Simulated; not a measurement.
# InSe (001): surface energy and levels, part 2 of 2

The task, for InSe: compute energy, relaxation and work function or band edges of the (001) face.

DFT PBE+D3(BJ), scalar-relativistic, plane waves, PAW. The steps go on from the part before.

### Step 5. All atoms of the slab relaxed

The COD entry's cell or inner coordinates are ideal or old and differ from later refinements, so a difference from it is no clean test against experiment.

Input file input.yaml:

```yaml
crystal:
  lattice:
    - [4.036977452, 0.0, 0.0]
    - [-2.018488726, 3.496125028, 0.0]
    - [0.0, 0.0, 28.6624141248]
  atoms:
    - { symbol: Se, position: [0.0, 0.0, 0.2616667238] }
    - { symbol: In, position: [0.6666666667, 0.3333333333, 0.3064013991] }
    - { symbol: In, position: [0.6666666667, 0.3333333333, 0.4038568941] }
    - { symbol: Se, position: [0.0, 0.0, 0.4486606328] }
    - { symbol: Se, position: [0.6666666667, 0.3333333333, 0.5513393672] }
    - { symbol: In, position: [0.3333333333, 0.6666666667, 0.5960740425] }
    - { symbol: In, position: [0.3333333333, 0.6666666667, 0.6935295374] }
    - { symbol: Se, position: [0.6666666667, 0.3333333333, 0.7383332762] }
basis:
  ecutwfc: 420
kpoints:
  mp_grid: { grid: [9, 9, 1] }
hamiltonian:
  xc: pbe
  dispersion: d3bj
scf:
  occupations: { method: gaussian, width: 0.05 }
output:
  forces: true
  eigenvalues: true
  write_density: true
  write_potential: true
  elf: true
  volumetric_format: npy
relax:
  adjacent_minimum: "off"
  f_tol: 0.02
  max_steps: 60
efield:
  axis: 3
  dipole_correction: true
```

Command:

```bash
$ dft run input.yaml --threads 1 --pin off --max-ram 2560MiB --backend cpu --events-out ev --progress --plain --runs-dir out
```

What it wrote:

```text
Warning: RAYON_NUM_THREADS=1 ignored (pool sized by the plan → 1); use --threads N
Engine: dft, x86_64-unknown-linux-gnu
Pseudopotentials: kind: paw
Pseudopotential: Se, paw, valence charge 16, recommended cutoff 420 eV (normal), Se.paw
Pseudopotential: In, paw, valence charge 13, recommended cutoff 420 eV (normal), In.paw
Functional definition: PBE
  parameter kappa = 0.804
  parameter beta = 0.06672455060314922
  exchange = pbe_x(kappa = kappa, mu = beta*pi^2/3)
  correlation = pbe_c(beta = beta)
Crystal: 8 atoms, lattice volume = 404.535 Å³
Basis set: ecut = 420 eV, 7907 PW (Γ), exchange–correlation on 54×54×384 points (8 copies of the dense FFT grid, shifted against one another)
Bands: 70, of which v1, the nominal top of the filled ones, is band 58 counted from 1 (57 counted from 0)
Symmetry: 6 space group operations
Space group: P3m1 (ITA 156), of the structure as read, at distance tolerance 7.4e-5 Å
k-points: 12 of 81 (time reversal used)
Non-local potential: Se, projectors of the file, l = 0: 2, l = 1: 2, l = 2: 3, l = 3: 1
Non-local potential: In, projectors of the file, l = 0: 2, l = 1: 2, l = 2: 2, l = 3: 2
PAW form: soft (Blöchl's): semilocal exchange-correlation on the pseudo side does not see the compensation charge
PAW one-centre angular grid: Se, 590 points (default); XC on 64 Gauss nodes
PAW one-centre angular grid: In, 590 points (default); XC on 64 Gauss nodes
Initial density: superposition of atomic densities (neutral atoms: chi_scale 0, normalization atom), corrected by the library's trained network
Initial wavefunctions: pseudopotential atomic-orbital guess
Functional: x = pbe(κ = 0.804, μ = 0.2195149727645171), c = pbe(β = 0.06672455060314922)
SCF iter   1: F=—  HF=-44273.898602 eV  |F-HF|=—  |Δ(HF+E_count)|=         —  Δρ=1.68e-3  dr2=7.35e-2  ethr=1.77e-3  p=0.001 e·Å  D=2.35e-4 V/Å  ΔV_dip=-0.01 eV  dr2_dipole=5.83e-5  V_vac-E_F(+/−)=5.23/5.23 eV  ⟨swp⟩=7.3  Hψ=3604  notcnv=0  defer=8
efield: sawtooth ramp at fractional position 0.9500 (placed from the atoms, in the widest stretch of the axis that holds none; the zero of the levels goes with the place), width 0.1000; the density the first Hamiltonian is built on has a dipole p = 0.001 e·Å; the dipole correction subtracts the counter field D = 2.35e-4 V/Å, which shifts the + side's vacuum level by -0.01 eV against the − side's; the planar-averaged density in the ramp window peaks in size at 2.1e-5 e/Å³
preconditioner: auto → Resta (q_TF=auto, 2.216 Å⁻¹)  ε∞=2.3  [insulator: Δε(μ)=1.017 eV  Ē_g=13.861 eV  σ=0.050 eV  W_gap=1.00  n_scr=86 (ndim 8)  ℏωp=16.1 eV  f_vac=0.429  D(μ)=0.00/eV (n_scr^D=0)  ε∞_Penn≈2.3  vacuum switching on, ρ_ref=1.4e-2 e/Å³]
SCF iter   2: F=—  HF=-44273.899613 eV  |F-HF|=—  |Δ(HF+E_count)|=   1.01e-3  Δρ=1.34e-3  dr2=9.16e-2  ethr=6.33e-5  p=-0.003 e·Å  D=-1.37e-3 V/Å  ΔV_dip=0.04 eV  dr2_dipole=1.51e-4  V_vac-E_F(+/−)=4.99/4.95 eV  ⟨swp⟩=2.1  Hψ=1115  notcnv=0  defer=88
SCF iter   3: F=—  HF=-44273.890680 eV  |F-HF|=—  |Δ(HF+E_count)|=   8.93e-3  Δρ=4.28e-4  dr2=2.82e-3  ethr=6.33e-5  p=-0.000 e·Å  D=-5.67e-5 V/Å  ΔV_dip=0.00 eV  dr2_dipole=1.05e-5  V_vac-E_F(+/−)=5.12/5.12 eV  ⟨swp⟩=2.1  Hψ=891  notcnv=0  defer=88
SCF iter   4: F=—  HF=-44273.890833 eV  |F-HF|=—  |Δ(HF+E_count)|=   1.53e-4  Δρ=2.12e-4  dr2=2.56e-4  ethr=2.43e-6  p=-0.001 e·Å  D=-5.38e-4 V/Å  ΔV_dip=0.02 eV  dr2_dipole=6.71e-6  V_vac-E_F(+/−)=5.12/5.10 eV  ⟨swp⟩=2.0  Hψ=913  notcnv=0  defer=88
SCF iter   5: F=—  HF=-44273.890952 eV  |F-HF|=—  |Δ(HF+E_count)|=   1.19e-4  Δρ=6.86e-5  dr2=4.44e-5  ethr=2.20e-7  p=0.000 e·Å  D=1.29e-4 V/Å  ΔV_dip=-0.00 eV  dr2_dipole=2.60e-5  V_vac-E_F(+/−)=5.10/5.11 eV  ⟨swp⟩=2.0  Hψ=968  notcnv=0  defer=88
SCF iter   6: F=—  HF=-44273.890974 eV  |F-HF|=—  |Δ(HF+E_count)|=   2.15e-5  Δρ=4.96e-5  dr2=6.49e-5  ethr=8.62e-9  p=-0.002 e·Å  D=-9.22e-4 V/Å  ΔV_dip=0.03 eV  dr2_dipole=5.69e-5  V_vac-E_F(+/−)=5.12/5.09 eV  ⟨swp⟩=19.4  Hψ=8930  notcnv=0
iter 7 did not close the SCF: its close was put off until two iterations running show no level that it waits for move by more than its bar (scf_convergence_deferred on its scf_iter line)
SCF iter   7: F=-44273.890969 eV  HF=-44273.890968 eV  |F-HF|=1.07e-6  |Δ(HF+E_count)|=   5.79e-6  Δρ=1.57e-5  dr2=1.16e-6  ethr=8.62e-9  p=-0.001 e·Å  D=-2.77e-4 V/Å  ΔV_dip=0.01 eV  dr2_dipole=5.77e-8  V_vac-E_F(+/−)=5.11/5.10 eV  ⟨swp⟩=12.6  Hψ=6627  notcnv=0
SCF iter   8: F=-44273.890969 eV  HF=-44273.890969 eV  |F-HF|=1.72e-7  |Δ(HF+E_count)|=   1.27e-6  Δρ=5.62e-6  dr2=1.74e-7  ethr=9.97e-10  p=-0.001 e·Å  D=-2.99e-4 V/Å  ΔV_dip=0.01 eV  dr2_dipole=4.02e-11  V_vac-E_F(+/−)=5.11/5.10 eV  ⟨swp⟩=10.2  Hψ=5943  notcnv=0
SCF 1 converged in 8 iterations: F = -44273.890969 eV  dr2 = 1.74e-7
relax step   1: F+E_penalty+E_count = -44273.89096927 eV  Δ(F+E_penalty+E_count) = +0.000e0 eV  max|allowed force component| = 4.388e-2 eV/Å  Δτ_max = 0.0000 Å  (8 SCF iters, dr2 threshold 1.00e-5 eV, accepted)
[... 14 lines left out ...]
relax step   2: F+E_penalty+E_count = -44273.89074768 eV  Δ(F+E_penalty+E_count) = +2.216e-4 eV  max|allowed force component| = 6.383e-2 eV/Å  Δτ_max = 0.0263 Å  (8 SCF iters, rejected (line search))
[... 10 lines left out ...]
relax step   3: F+E_penalty+E_count = -44273.89123397 eV  Δ(F+E_penalty+E_count) = -2.647e-4 eV  max|allowed force component| = 1.242e-3 eV/Å  Δτ_max = 0.0111 Å  (7 SCF iters, accepted)
SCF converged after 7 iterations
Free energy (F): -44273.891234 eV
Harris-Foulkes:  -44273.891234 eV  (|F-HF|=2.54e-8)
Internal energy: -44273.891234 eV  (E = F + TS)
E sigma→0 (E₀):  -44273.891234 eV
Fermi energy:    2.119631 eV
Dipole field:    D = -0.000160 V/Å  (p = -0.000357 e·Å, saw-weighted, corrected)
Work function:   Φ+ = 5.1171 eV   Φ− = 5.1125 eV
Levels:          The Fermi level and band energies are counted from a zero that moves with the ramp; work functions are not
--- Per-component energies (eV) ---
  E_band       = -2433.227873
  E_kinetic    = 1444.012577
  E_local      = -91792.830775  (includes V_loc(G=0)·N_el)
  E_nonlocal   = -914.098570
  E_hartree    = 44978.183525
  E_xc         = -1276.752411
  E_vxc        = -788.030698  (∫ρ·V_xc dr)
  E_paw        = -24265.520774  (= ΣΔE_a)
  E_vpaw       = -338.652588  (= ΣTr[D̂ρ^β])
  E_aug_tail   = -0.002310  (compensation charges beyond the density's cutoff)
  E_efield     = 0.000000  (sawtooth field / dipole correction)
  E_vefield    = -0.000009  (∫n·V_field dr)
  E_ewald      = 27555.193593
  E_disp       = -2.076089  (pairwise vdW)
  E_smearing   = -0.000000  (= −TS)
  E_closure    = 0.000000  (closes the sum)
  Σ components = -44273.891234   (vs F -44273.891234, Δ=0.00e0)
--- Forces (eV/Å), atoms counted from 1 ---
  atom   1  Se     0.00000000    -0.00000000    -0.00124139
  atom   2  In    -0.00000000     0.00000000    -0.00073532
  atom   3  In    -0.00000000     0.00000000     0.00001548
  atom   4  Se     0.00000000    -0.00000000    -0.00036991
  atom   5  Se     0.00000000    -0.00000000     0.00042057
  atom   6  In    -0.00000000     0.00000000    -0.00012086
  atom   7  In    -0.00000000     0.00000000     0.00101691
  atom   8  Se     0.00000000    -0.00000000     0.00101805
  max |Σ_I F_I| component: 3.53e-6 eV/Å
--- Band table (eV; the first three rows and the last of 12) ---
  k-point 0: bands = ["-45.4484", "-45.4484", "-45.4484", "-45.4484", "-45.4227", "-45.4227", "-45.4215", "-45.4215", "-45.4130", "-45.4115", "-45.3997", "-45.3997", "-45.3942", "-45.3942", "-45.3689", "-45.3689", "-45.3637", "-45.3637", "-45.3574", "-45.3524", "-12.7878", "-12.7820", "-12.6022", "-12.6022", "-12.5962", "-12.5962", "-12.5209", "-12.5209", "-12.5152", "-12.5152", "-12.5076", "-12.5076", "-12.5009", "-12.5009", "-12.3351", "-12.3351", "-12.3287", "-12.3287", "-12.3066", "-12.3000", "-11.4372", "-11.2243", "-11.1712", "-11.0613", "-4.2062", "-4.0143", "-2.0483", "-1.5767", "0.6222", "0.6222", "0.7831", "0.7831", "0.7954", "0.8149", "0.8149", "0.8666", "0.8666", "1.5437", "2.6261", "3.3399", "4.0527", "4.1235", "6.2364", "6.2364", "6.2878", "6.2878", "6.7950", "6.9002", "7.4097", "7.5005"]
[... 3 lines left out ...]
--- Relaxed structure (3 steps of the walk, 2 accepted, 0 SCFs on fresh bases) ---
  F+E_penalty+E_count = -44273.89123397 eV   max|allowed force component| = 1.242e-3 eV/Å
  atoms:
    - { symbol: Se, position: [-2.3028251737109686e-17, -1.8503717076008887e-17, 0.2612808285324746] }
    - { symbol: In, position: [0.6666666666666667, 0.33333333333333337, 0.30624508977977305] }
    - { symbol: In, position: [0.6666666666666667, 0.33333333333333337, 0.40373603732083807] }
    - { symbol: Se, position: [-2.3106088429274908e-17, -1.8503717076008887e-17, 0.44857097429545617] }
    - { symbol: Se, position: [0.6666666666666667, 0.33333333333333337, 0.5514402489135309] }
    - { symbol: In, position: [0.33333333333333337, 0.6666666666666669, 0.5962151239013993] }
    - { symbol: In, position: [0.33333333333333337, 0.6666666666666669, 0.6937027393815746] }
    - { symbol: Se, position: [0.6666666666666667, 0.33333333333333337, 0.7386708309749541] }
```

Wall time 2.2 min (1 thread of Intel Xeon at 2.70GHz, shared host); peak memory 0.7 GiB.

The steps of the relaxation:

| step | E - E(step 1) (eV/cell) | largest force component (eV/Å) |
| --- | --- | --- |
| 1 | 0.0000 | 0.0439 |
| 2 | 0.0002 | 0.0638 |
| 3 | -0.0003 | 0.0012 |

Step 1 is the start. Step 2 was tried and not accepted.

Read from this run: gap on the mesh 1.02 eV; ionisation potential 5.63 eV; electron affinity 4.61 eV.

Plane-averaged electrostatic potential energy of an electron across the slab, counted from the valence-band top:

z (Å), V (eV) and a bar:
```
     1.49       5.62 ##############################
     2.09       5.62 ##############################
     2.69       5.62 ##############################
     2.99       5.62 ##############################
     3.58       5.62 ##############################
     4.18       5.62 ##############################
     4.78       5.61 ##############################
     5.08       5.59 ##############################
     5.67       5.44 ##############################
     6.27       4.58 ###########################
     6.87       0.29 #################
     7.17      -1.23 #############
     7.76      -3.46 ########
     8.36      -6.68 
     8.96      -6.27 #
     9.26      -4.09 #######
     9.85       1.95 #####################
    10.45       2.16 ######################
    11.05      -3.60 ########
    11.35      -6.07 ##
    11.94      -6.77 
    12.54      -3.80 #######
    13.14      -1.44 #############
    13.44      -0.08 ################
    14.03       4.24 ###########################
    14.63       4.24 ###########################
    15.23      -0.08 ################
    15.53      -1.43 #############
    16.12      -3.81 #######
    16.72      -6.78 
    17.32      -6.06 ##
    17.62      -3.58 ########
    18.21       2.17 ######################
    18.81       1.95 #####################
    19.41      -4.10 ######
    19.71      -6.27 #
    20.30      -6.67 
    20.90      -3.45 ########
    21.50      -1.21 #############
    21.80       0.31 #################
    22.39       4.59 ############################
    22.99       5.45 ##############################
    23.59       5.60 ##############################
    23.89       5.61 ##############################
    24.48       5.63 ##############################
    25.08       5.63 ##############################
    25.68       5.63 ##############################
    25.98       5.63 ##############################
    26.57       5.63 ##############################
    27.17       5.63 ##############################
```

Density in a lattice plane of the grid's cell (edges 4.04 and 28.66 Å, at 0.333 of the third edge), which holds In and Se.

Ten even steps from ' ' (0.00 e/Å³) to '@' (41.96 e/Å³):
```
            
            
            
            
        ==  
            
            
            
        @@  
            
            
        ::  
            
        ::  
            
            
            
            
            
            
```
Columns run along the first of these edges and rows up along the second, over one cell in 6 and 20 even steps from the bottom left corner. Atoms in the plane (fractional): In at (0.67, 0.31), In at (0.67, 0.40), Se at (0.67, 0.55), Se at (0.67, 0.74).

ELF in the same plane.

Ten even steps from '0' (0.00) to '9' (0.79):
```
000000
000000
000000
101787
707959
323888
353000
222565
717919
000373
787222
232202
303656
343202
787212
131000
000000
000000
000000
000000
```
Columns run along the first of these edges and rows up along the second, over one cell in 6 and 20 even steps from the bottom left corner. Atoms in the plane (fractional): In at (0.67, 0.31), In at (0.67, 0.40), Se at (0.67, 0.55), Se at (0.67, 0.74).

Both are smooth fields of the valence electrons: close to the nuclei they are not physical.

The highest ELF values outside the cores: 0.88 beside Se, off the lines to its neighbours, 0.9 Å from Se; 0.81 in the shell around Se, 0.8 Å from Se; 0.80 on the Se–In line, 0.9 Å from Se.

### Step 6. Surface energy and levels of (001)

γ = (E_slab − N E_bulk) / (2A); here N = 8 and A = 14.11 Å².

|  | as cut | relaxed |
| --- | --- | --- |
| surface energy, mean of both faces | 0.16 J/m² | 0.16 J/m² |
| gap of the slab on the mesh | 1.01 eV | 1.02 eV |
| dipole along +c (e·Å/cell) | -0.001 | 0.000 |

How the layers moved (bottom to top):

| plane | atoms | spacing to the next, as cut (Å) | relaxed (Å) | change (%) | rumpling (Å) |
| --- | --- | --- | --- | --- | --- |
| 1 | Se | 1.282 | 1.289 | +0.5 | 0.000 |
| 2 | In | 2.793 | 2.794 | 0.0 | 0.000 |
| 3 | In | 1.284 | 1.285 | +0.1 | 0.000 |
| 4 | Se | 2.943 | 2.948 | +0.2 | 0.000 |
| 5 | Se | 1.282 | 1.283 | +0.1 | 0.000 |
| 6 | In | 2.793 | 2.794 | 0.0 | 0.000 |
| 7 | In | 1.284 | 1.289 | +0.4 | 0.000 |
| 8 | Se |  |  |  | 0.000 |

### Step 7. Results

This closing draws on all 2 parts.

| quantity | value |
| --- | --- |
| surface energy, (001), cut with Se on top | 0.16 J/m² |

On (001) the top spacing expands by 0.4 %, and relaxation gains 0.000 J/m² a face.
